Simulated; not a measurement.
# Co: stress in a strained cell

Co is deformed so: zz strain of +1 %. What stress and forces result, by LAPW, PAW and all-electron datasets made for the crystal?

Computed with an electronic-structure code (DFT PBEsol, scalar-relativistic, unless a step's input says otherwise).

## Step 1: The structure to begin with

It takes space group P6_3/mmc (No. 194, hexagonal). The conventional cell has a = 2.519 Å, b = 2.519 Å, c = 4.091 Å, α = 90.00°, β = 90.00°, γ = 120.00°. Around Co (site symmetry -6m2) lie 12 Co at 2.51 to 2.52 Å.

As a file:

```
CELL_PARAMETERS angstrom
2.51900 0.00000 0.00000
-1.25950 2.18152 0.00000
0.00000 0.00000 4.09100
ATOMIC_POSITIONS crystal
Co 0.33333 0.66667 0.25000
Co 0.66667 0.33333 0.75000
```

Atoms are numbered in the order of the input: Co1, Co2.

## Step 2: The deformed structure

Space group P6_3/mmc before, P6_3/mmc after.

## Step 3: Full-potential LAPW

Input file input.yaml:

```yaml
crystal:
  lattice:
    - [2.5190008694, 0.0, 0.0]
    - [-1.2595004347, 2.1815187451, 0.0]
    - [0.0, 0.0, 4.13191]
  atoms:
    - { symbol: Co, position: [0.3333333333, 0.6666666667, 0.25], spin: 2.0 }
    - { symbol: Co, position: [0.6666666667, 0.3333333333, 0.75], spin: 2.0 }
magnetization:
  spin_polarized: true
kpoints:
  mp_grid: { grid: [19, 19, 10] }
  band_path:
    path:
      - [0.0, 0.0, 0.0]
      - [0.5, 0.0, 0.0]
      - [0.3333333333, 0.3333333333, 0.0]
      - [0.0, 0.0, 0.0]
      - [0.0, 0.0, 0.5]
      - [0.5, 0.0, 0.5]
      - [0.3333333333, 0.3333333333, 0.5]
      - [0.0, 0.0, 0.5]
      - [0.5, 0.0, 0.5]
    npoints: 5
scf:
  occupations: { method: fermi_dirac, width: 0.05 }
hamiltonian:
  xc: pbesol
  pseudopotentials: { kind: all_electron, lapw: { basis_error: 0.0005 } }
output:
  forces: true
  stress: true
  eigenvalues: true
```

Command:

```sh
dft run input.yaml --threads 1 --pin off --max-ram 3072MiB --backend cpu --events-out ev --progress --plain --runs-dir out
```

Standard output:

```text
LAPW: plane waves up to 9.206 Å⁻¹, error target 5.0e-4 eV per atom; small_component_spin mean_spin; Co in spheres of 1.260 Å, 17 of its electrons in bands, Dirac shells []
Engine: dft
Pseudopotentials: kind: all_electron
Pseudopotential: Co, LAPW, valence charge 17, Koelling and Harmon's equation, gaussian nucleus
Functional definition: PBEsol
  exchange = pbesol_x
  correlation = pbesol_c
Crystal: 2 atoms, lattice volume = 22.706 Å³
Basis set: ecut = 322.9153607358918 eV, 313 PW (Γ), exchange–correlation at level 2
Bands: 23, of which v1, the nominal top of the filled ones, is band 17 counted from 1 (16 counted from 0)
Symmetry: 24 space group operations
Space group: P63/mmc (ITA 194), of the structure as read, at distance tolerance 2.8e-5 Å
Magnetic group: BNS 194.263 (UNI 1493), of the structure as read, at distance tolerance 2.8e-5 Å
k-points: 240 of 3610
Non-local potential: Co, projectors of the file, none
Initial density: superposition of atomic densities (chi_scale 0.1, normalization cell)
Starting moments: Σ|m| = 4 μB on 2 of 2 sites
Initial wavefunctions: plane waves of lowest kinetic energy (no species holds an atomic orbital)
Functional: x = pbesol(κ = 0.804, μ = 0.12345679012345678), c = pbesol(β = 0.046)
iter 1 solved again at ethr=2.59e-5 eV; its pass at ethr=1.00e-1 eV (dr2=8.81e-3 eV) is discarded
SCF iter   1: F=—  HF=-75768.624122 eV  |F-HF|=—  |Δ(HF+E_count)|=         —  Δρ=1.50e-2 (↑1.45e-2 ↓1.50e-2)  dr2=8.90e-3  dr2_m=4.18e-2  M=3.359 μB ∫|m|=3.493 μB  β_m=0.30  ethr=2.59e-5  ⟨swp⟩=3.4  Hψ=85834  notcnv=0
Mixer restart at iter 1: flushing history
preconditioner: auto → none  [metal: Δε(μ)=0.008 eV  Ē_g=9.237 eV  σ=0.050 eV  W_gap=0.04  n_scr=8 (ndim 8)  ℏωp=33.1 eV  f_vac=0.000  D(μ)=1.93/eV (n_scr^D=22)  sad-step TF]
SCF iter   2: F=—  HF=-75768.681317 eV  |F-HF|=—  |Δ(HF+E_count)|=   5.72e-2  Δρ=1.09e-2 (↑1.04e-2 ↓1.09e-2)  dr2=5.59e-3  dr2_m=2.19e-2  M=3.344 μB ∫|m|=3.515 μB  β_m=0.43  ethr=2.59e-5  ⟨swp⟩=2.4  Hψ=31105  notcnv=0
SCF iter   3: F=—  HF=-75768.727869 eV  |F-HF|=—  |Δ(HF+E_count)|=   4.66e-2  Δρ=5.25e-3 (↑4.78e-3 ↓5.25e-3)  dr2=1.37e-3  dr2_m=4.67e-3  M=3.325 μB ∫|m|=3.557 μB  β_m=0.46  ethr=1.65e-5  ⟨swp⟩=3.0  Hψ=33648  notcnv=0
iter 4 solved again at ethr=2.29e-7 eV; its pass at ethr=4.04e-6 eV (dr2=7.78e-5 eV) is discarded
SCF iter   4: F=—  HF=-75768.746530 eV  |F-HF|=—  |Δ(HF+E_count)|=   1.87e-2  Δρ=1.30e-3 (↑9.85e-4 ↓1.30e-3)  dr2=7.77e-5  dr2_m=2.48e-4  M=3.312 μB ∫|m|=3.596 μB  β_m=0.73  ethr=2.29e-7  ⟨swp⟩=2.0  Hψ=55068  notcnv=0
SCF iter   5: F=—  HF=-75768.748836 eV  |F-HF|=—  |Δ(HF+E_count)|=   2.31e-3  Δρ=2.05e-4 (↑1.04e-4 ↓2.05e-4)  dr2=1.24e-6  dr2_m=4.68e-6  M=3.315 μB ∫|m|=3.627 μB  β_m=0.76  ethr=2.29e-7  ⟨swp⟩=3.0  Hψ=34882  notcnv=0
SCF iter   6: F=—  HF=-75768.748905 eV  |F-HF|=—  |Δ(HF+E_count)|=   6.93e-5  Δρ=1.62e-5 (↑1.30e-5 ↓1.62e-5)  dr2=3.28e-8  dr2_m=2.03e-8  M=3.316 μB ∫|m|=3.633 μB  β_m=0.87  ethr=3.63e-9  ⟨swp⟩=3.1  Hψ=35097  notcnv=0
SCF iter   7: F=—  HF=-75768.748906 eV  |F-HF|=—  |Δ(HF+E_count)|=   1.01e-6  Δρ=2.80e-6 (↑2.23e-6 ↓2.80e-6)  dr2=1.21e-9  dr2_m=8.26e-10  M=3.316 μB ∫|m|=3.633 μB  β_m=0.89  ethr=9.66e-11  ⟨swp⟩=3.0  Hψ=35052  notcnv=0
SCF iter   8: F=-75768.748906 eV  HF=-75768.748906 eV  |F-HF|=4.66e-10  |Δ(HF+E_count)|=   1.83e-8  Δρ=6.82e-7 (↑6.16e-7 ↓6.82e-7)  dr2=6.18e-11  dr2_m=6.22e-11  M=3.316 μB ∫|m|=3.633 μB  ethr=3.56e-12  ⟨swp⟩=3.0  Hψ=34446  notcnv=0
SCF 1 converged in 8 iterations: F = -75768.748906 eV  dr2 = 6.18e-11
NSCF: frozen V_eff on 41 k-points
SCF converged after 8 iterations
Magnetization: 3.3156 μB (18.6578 up, 15.3422 down)
Absolute magnetization: 3.6330 μB (∫|ρ↑−ρ↓|)
Spin contamination: 0.0561 ħ² per cell (⟨S²⟩ above its minimum at these occupations)
Per-site moments (μB) at R_I (Å): [(1.7094208042553714, 1.2595004159448302), (1.7094208042553714, 1.2595004159448302)]
Free energy (F): -75768.748906 eV
Harris-Foulkes:  -75768.748906 eV  (|F-HF|=4.66e-10)
Internal energy: -75768.733096 eV  (E = F + TS)
E sigma→0 (E₀):  -75768.741001 eV
Entropy (-TS):   -0.015810 eV (-7.905 meV/atom)
Fermi energy:    17.902639 eV
--- Per-component energies (eV) ---
  E_band       = -510.050679
  E_kinetic    = 76879.995509
  E_xc         = -3180.545061
  E_electrostatic = -149468.183544  (all electrons and nuclei)
  E_smearing   = -0.015810  (= −TS)
  E_closure    = 0.000000  (closes the sum)
  E_atoms      = -75750.878730  (free atoms, spherical and without spin; not in F)
  Σ components = -75768.748906   (vs F -75768.748906, Δ=0.00e0)
  Basis errors (estimates in eV, not in F): energy 1.0e-4 per atom: plane waves 8.6e-5 (6.2e-5 summed), levels above the bands 5.3e-82, relativity 6.9e-9, radial functions 1.6e-5, core shells 4.9e-10; eigenvalues (radial functions only) 9.1e-7; not estimated: angular momenta, meshes, grids; target (lapw.basis_error) 5.0e-4; muffin-tin radii Co 1.260 Å
--- Forces (eV/Å), atoms counted from 1 ---
  atom   1  Co     0.00000000     0.00000000     0.00000000
  atom   2  Co     0.00000000    -0.00000000     0.00000000
  max |Σ_I F_I| component: 4.63e-18 eV/Å
--- Stress (GPa, compression-positive) ---
      -16.462568      -0.000000       0.000000
       -0.000000     -16.462568       0.000000
        0.000000       0.000000     -20.038793
  P = ⅓ Tr σ = -17.6546 GPa (-176.546 kbar)
--- Band table (eV; the first three rows and the last of 480) ---
  k-point 0 ↑: bands = ["-77.8528", "-77.8085", "-41.3705", "-41.1207", "-41.1207", "-41.0988", "-41.0825", "-41.0825", "9.0859", "12.8724", "15.2622", "15.3577", "15.3577", "15.6363", "15.6363", "16.0087", "16.0087", "16.9996", "16.9996", "17.5407", "23.5740", "39.3971", "41.6674"]
  k-point 1 ↑: bands = ["-77.8517", "-77.8096", "-41.3639", "-41.1198", "-41.1198", "-41.1055", "-41.0834", "-41.0834", "9.1817", "12.8456", "15.2388", "15.3347", "15.3347", "15.6124", "15.6124", "16.0638", "16.0638", "16.9939", "16.9939", "17.1501", "24.1633", "39.3622", "41.1804"]
  k-point 2 ↑: bands = ["-77.8486", "-77.8128", "-41.3448", "-41.1250", "-41.1170", "-41.1170", "-41.0861", "-41.0861", "9.4651", "12.7343", "15.1740", "15.2911", "15.2911", "15.5483", "15.5483", "16.2004", "16.2004", "16.3313", "16.9715", "16.9715", "25.6055", "38.7833", "39.7347"]
  k-point 239 ↓: bands = ["-75.6999", "-75.6999", "-39.2800", "-39.2800", "-39.2171", "-39.2171", "-39.0976", "-39.0976", "15.3126", "15.3126", "15.6770", "15.6770", "16.2468", "16.2468", "17.7484", "17.7484", "18.9691", "18.9691", "23.6994", "23.6994", "25.8797", "25.8797", "27.7017"]
```

It took 1.8 min on 1 thread of Arm Neoverse V2, shared host; peak memory 1 GiB.

In short: pressure -17.65 GPa; no gap; spin moments Co1 1.71 μB.

## Step 4: PAW with frozen cores

Input file input.yaml:

```yaml
crystal:
  lattice:
    - [2.5190008694, 0.0, 0.0]
    - [-1.2595004347, 2.1815187451, 0.0]
    - [0.0, 0.0, 4.13191]
  atoms:
    - { symbol: Co, position: [0.3333333333, 0.6666666667, 0.25], spin: 2.0 }
    - { symbol: Co, position: [0.6666666667, 0.3333333333, 0.75], spin: 2.0 }
magnetization:
  spin_polarized: true
kpoints:
  mp_grid: { grid: [19, 19, 10] }
scf:
  occupations: { method: fermi_dirac, width: 0.05 }
hamiltonian:
  xc: pbesol
  pseudopotentials: { kind: paw }
output:
  forces: true
  stress: true
  eigenvalues: true
  efg: { contact_densities: true }
  write_density: true
  write_potential: true
  elf: true
  volumetric_format: npy
```

Command:

```sh
dft run input.yaml --threads 1 --pin off --max-ram 3072MiB --backend cpu --events-out ev --progress --plain --runs-dir out
```

Standard output:

```text
[... 1 set-up line as earlier in the session ...]
Pseudopotentials: kind: paw
Pseudopotential: Co, paw, valence charge 17, recommended cutoff 420 eV (normal)
[... 3 set-up lines as earlier in the session ...]
Crystal: 2 atoms, lattice volume = 22.706 Å³
Basis set: ecut = 420 eV, 451 PW (Γ), exchange–correlation on 36×36×60 points (8 copies of the dense FFT grid, shifted against one another)
Bands: 23, of which v1, the nominal top of the filled ones, is band 17 counted from 1 (16 counted from 0)
[... 2 set-up lines as earlier in the session ...]
Magnetic group: BNS 194.263 (UNI 1493), of the structure as read, at distance tolerance 2.8e-5 Å
k-points: 240 of 3610
Non-local potential: Co, projectors of the file, l = 0: 3, l = 1: 2, l = 2: 3, l = 3: 1
PAW form: soft (Blöchl's): semilocal exchange-correlation on the pseudo side does not see the compensation charge
PAW frozen core: Co, regenerated for the run's functional, and the local potential with it (the file was generated under x = pbe(κ = 0.804, μ = 0.2195149727645171), c = pbe(β = 0.06672455060314922))
PAW one-centre angular grid: Co, 590 points (default); XC on 64 Gauss nodes
[... 1 set-up line as earlier in the session ...]
Starting moments: Σ|m| = 4 μB on 2 of 2 sites
Initial wavefunctions: pseudopotential atomic-orbital guess
[... 1 set-up line as earlier in the session ...]
SCF iter   1: F=—  HF=-10185.577387 eV  |F-HF|=—  |Δ(HF+E_count)|=         —  Δρ=8.58e-2 (↑5.91e-2 ↓8.58e-2)  dr2=2.67e0  dr2_m=6.22e-2  M=3.527 μB ∫|m|=3.677 μB  β_m=0.30  ethr=3.10e-3  ⟨swp⟩=5.5  Hψ=41660  notcnv=0
Mixer restart at iter 1: flushing history
preconditioner: auto → none  [metal: Δε(μ)=0.003 eV  Ē_g=8.793 eV  σ=0.050 eV  W_gap=0.01  n_scr=8 (ndim 8)  ℏωp=33.1 eV  f_vac=0.000  D(μ)=1.75/eV (n_scr^D=22)  sad-step TF]
SCF iter   2: F=—  HF=-10184.689174 eV  |F-HF|=—  |Δ(HF+E_count)|=   8.88e-1  Δρ=3.13e-2 (↑1.05e-2 ↓3.13e-2)  dr2=1.85e-1  dr2_m=5.78e-2  M=3.521 μB ∫|m|=3.718 μB  β_m=0.35  ethr=3.10e-3  ⟨swp⟩=2.4  Hψ=20687  notcnv=0  defer=228
SCF iter   3: F=—  HF=-10185.144043 eV  |F-HF|=—  |Δ(HF+E_count)|=   4.55e-1  Δρ=1.56e-2 (↑1.56e-2 ↓7.01e-3)  dr2=1.68e-2  dr2_m=1.86e-2  M=3.458 μB ∫|m|=3.698 μB  β_m=0.52  ethr=5.44e-4  ⟨swp⟩=2.2  Hψ=15200  notcnv=0  defer=228
SCF iter   4: F=—  HF=-10185.660233 eV  |F-HF|=—  |Δ(HF+E_count)|=   5.16e-1  Δρ=1.42e-2 (↑1.42e-2 ↓9.64e-3)  dr2=6.78e-2  dr2_m=3.24e-3  M=3.400 μB ∫|m|=3.673 μB  β_m=0.52  ethr=4.95e-5  ⟨swp⟩=2.2  Hψ=20609  notcnv=0  defer=228
SCF iter   5: F=—  HF=-10185.845418 eV  |F-HF|=—  |Δ(HF+E_count)|=   1.85e-1  Δρ=3.31e-3 (↑3.31e-3 ↓3.30e-3)  dr2=5.47e-3  dr2_m=4.63e-4  M=3.352 μB ∫|m|=3.647 μB  β_m=0.62  ethr=4.95e-5  ⟨swp⟩=2.0  Hψ=22455  notcnv=0  defer=216
SCF iter   6: F=—  HF=-10185.868327 eV  |F-HF|=—  |Δ(HF+E_count)|=   2.29e-2  Δρ=1.13e-3 (↑9.14e-4 ↓1.13e-3)  dr2=1.28e-4  dr2_m=1.84e-4  M=3.328 μB ∫|m|=3.635 μB  β_m=0.81  ethr=1.61e-5  ⟨swp⟩=2.3  Hψ=20951  notcnv=0  defer=174
SCF iter   7: F=—  HF=-10185.870510 eV  |F-HF|=—  |Δ(HF+E_count)|=   2.18e-3  Δρ=2.86e-4 (↑2.10e-4 ↓2.86e-4)  dr2=4.58e-6  dr2_m=1.19e-5  M=3.316 μB ∫|m|=3.631 μB  β_m=0.91  ethr=3.78e-7  ⟨swp⟩=2.0  Hψ=19776  notcnv=0  defer=162
SCF iter   8: F=—  HF=-10185.870525 eV  |F-HF|=—  |Δ(HF+E_count)|=   1.54e-5  Δρ=4.82e-5 (↑1.44e-5 ↓4.82e-5)  dr2=2.79e-7  dr2_m=9.76e-8  M=3.315 μB ∫|m|=3.630 μB  β_m=0.90  ethr=1.35e-8  ⟨swp⟩=2.0  Hψ=15388  notcnv=0  defer=161
SCF iter   9: F=—  HF=-10185.870525 eV  |F-HF|=—  |Δ(HF+E_count)|=   3.23e-8  Δρ=6.04e-6 (↑6.04e-6 ↓3.10e-6)  dr2=3.40e-9  dr2_m=3.67e-9  M=3.315 μB ∫|m|=3.630 μB  β_m=0.95  ethr=8.19e-10  ⟨swp⟩=2.3  Hψ=17724  notcnv=0  defer=161
SCF iter  10: F=-10185.870525 eV  HF=-10185.870525 eV  |F-HF|=3.99e-9  |Δ(HF+E_count)|=   1.53e-9  Δρ=3.95e-6 (↑2.07e-6 ↓3.95e-6)  dr2=5.00e-9  dr2_m=1.98e-10  M=3.315 μB ∫|m|=3.630 μB  ethr=9.99e-12  ⟨swp⟩=5.8  Hψ=55911  notcnv=0
SCF 1 converged in 10 iterations: F = -10185.870525 eV  dr2 = 5.00e-9
SCF converged after 10 iterations
Magnetization: 3.3150 μB (18.6575 up, 15.3425 down)
Absolute magnetization: 3.6310 μB (∫|ρ↑−ρ↓|, with the PAW one-centre terms)
Spin contamination: 0.0559 ħ² per cell (⟨S²⟩ above its minimum at these occupations)
Per-site moments (μB) at R_I (Å): [(1.729814960856074, 1.0390878586381012), (1.7298149608560736, 1.0390878586381012)]
Free energy (F): -10185.870525 eV
Harris-Foulkes:  -10185.870525 eV  (|F-HF|=3.99e-9)
Internal energy: -10185.854734 eV  (E = F + TS)
E sigma→0 (E₀):  -10185.862630 eV
Entropy (-TS):   -0.015791 eV (-7.895 meV/atom)
Fermi energy:    17.532482 eV
--- Per-component energies (eV) ---
  E_band       = -522.675523
  E_kinetic    = 904.340919
  E_local      = -5792.571578  (includes V_loc(G=0)·N_el)
  E_nonlocal   = 911.541372
  E_hartree    = 2417.047454
  E_xc         = -314.242996
  E_vxc        = -407.338472  (∫ρ·V_xc dr)
  E_paw        = -2964.622648  (= ΣΔE_a)
  E_vpaw       = -972.749808  (= ΣTr[D̂ρ^β])
  E_aug_tail   = 0.000115  (compensation charges beyond the density's cutoff)
  E_ewald      = -5347.724212
  E_core_change = 0.376838  (= ΣΔE_core)
  E_smearing   = -0.015791  (= −TS)
  E_closure    = -0.000000  (closes the sum)
  Σ components = -10185.870525   (vs F -10185.870525, Δ=0.00e0)
--- Forces (eV/Å), atoms counted from 1 ---
  atom   1  Co     0.00000000     0.00000000     0.00000000
  atom   2  Co     0.00000000    -0.00000000     0.00000000
  max |Σ_I F_I| component: 1.85e-17 eV/Å
--- Stress (GPa, compression-positive) ---
      -16.405520       0.000000       0.000000
        0.000000     -16.405520       0.000000
        0.000000       0.000000     -19.997511
  P = ⅓ Tr σ = -17.6029 GPa (-176.029 kbar)
--- PAW observables at the nuclei: V_zz in 10²¹ V/m², potentials from the cell's mean, atoms counted from 1 ---
  atom   1  Co V_zz =    +0.052757   η = 0.0000   by run symmetry: allowed
            electrostatic potential = -3391.513448 V   contact ρ = 114443.781069 e/Å³   contact ρ_s (e/Å³): all electrons -3.491817, valence +1.178731
  atom   2  Co V_zz =    +0.052757   η = 0.0000   by run symmetry: allowed
            electrostatic potential = -3391.513448 V   contact ρ = 114443.781069 e/Å³   contact ρ_s (e/Å³): all electrons -3.491817, valence +1.178731
--- Band table (eV; the first three rows and the last of 480) ---
  k-point 0 ↑: bands = ["-78.2290", "-78.1846", "-41.7414", "-41.4907", "-41.4907", "-41.4687", "-41.4524", "-41.4524", "8.7051", "12.5010", "14.8915", "14.9874", "14.9874", "15.2664", "15.2664", "15.6403", "15.6403", "16.6330", "16.6330", "17.1650", "23.2003", "39.0367", "41.1371"]
  k-point 1 ↑: bands = ["-78.2279", "-78.1857", "-41.7349", "-41.4898", "-41.4898", "-41.4754", "-41.4533", "-41.4533", "8.8009", "12.4738", "14.8682", "14.9644", "14.9644", "15.2426", "15.2426", "15.6955", "15.6955", "16.6272", "16.6272", "16.7749", "23.7886", "39.0025", "40.7808"]
  k-point 2 ↑: bands = ["-78.2247", "-78.1888", "-41.7157", "-41.4950", "-41.4871", "-41.4871", "-41.4560", "-41.4560", "9.0845", "12.3615", "14.8035", "14.9207", "14.9207", "15.1784", "15.1784", "15.8323", "15.8323", "15.9569", "16.6047", "16.6047", "25.2280", "38.4011", "39.3487"]
  k-point 239 ↓: bands = ["-76.0797", "-76.0797", "-39.6488", "-39.6488", "-39.5856", "-39.5856", "-39.4665", "-39.4665", "14.9402", "14.9402", "15.3050", "15.3050", "15.8741", "15.8741", "17.3784", "17.3784", "18.6012", "18.6012", "23.3265", "23.3265", "25.5052", "25.5052", "27.3324"]
```

Run time: 19 s. Hardware: 1 thread of Arm Neoverse V2, shared host; peak memory 0.49 GiB.

This run gives: pressure -17.60 GPa; no gap; spin moments Co1 1.73 μB; Vzz Co1 0.05 (η = 0.00) (10²¹ V/m²).

Density in a lattice plane of the grid's cell (edges 2.52 and 4.13 Å, at 0.333 of the third edge), which holds Co.

Ten even steps from '0' (0.25 e/Å³) to '9' (44.01 e/Å³):
```
00000000000000
00000000000000
00000000122100
00000002466310
00000002699510
00000002476310
00000000122100
00000000000000
00000000000000
00000000000000
00000000000000
00000000000000
00000000000000
00000000000000
00000000000000
00000000000000
00000000000000
00000000000000
00000000000000
00000000000000
```
Columns run along the first of these edges and rows up along the second, over one cell in 14 and 20 even steps from the bottom left corner. Atoms in the plane (fractional): Co at (0.67, 0.75).

ELF in the same plane.

Ten even steps from ' ' (0.15) to '@' (0.97):
```
  ........                  
  ......      ....::::..    
    ....    ..--++****++::  
    ..      ::++%%@@@@%%==..
    ..      --**@@@@@@%%++::
    ..      ::++%%@@@@##==..
    ....    ..--++****++::  
  ......      ..::::::..    
  ........                  
..............            ..
          ..................
            ....::::::::..  
              ..::::::....  
              ....::::..    
    ....        ..::::..    
              ....::::..    
              ..::::::....  
            ....::::::::..  
          ..................
..............            ..
```
Columns run along the first of these edges and rows up along the second, over one cell in 14 and 20 even steps from the bottom left corner. Atoms in the plane (fractional): Co at (0.67, 0.75).

Both are smooth fields of the valence electrons: close to the nuclei they are not physical.

Spin density (up less down) in a lattice plane of the grid's cell (edges 2.52 and 4.13 Å, at 0.333 of the third edge), which holds Co.

Ten even steps from ' ' (-0.03 e/Å³) to '@' (5.81 e/Å³):
```
                            
                            
                ..::::..    
              ..==****--..  
              ::**@@@@==..  
              ..==****--..  
                ..::::..    
                            
                            
                            
                            
                            
                            
                            
                            
                            
                            
                            
                            
                            
```
Columns run along the first of these edges and rows up along the second, over one cell in 14 and 20 even steps from the bottom left corner. Atoms in the plane (fractional): Co at (0.67, 0.75).

[end of part 1 of 2]
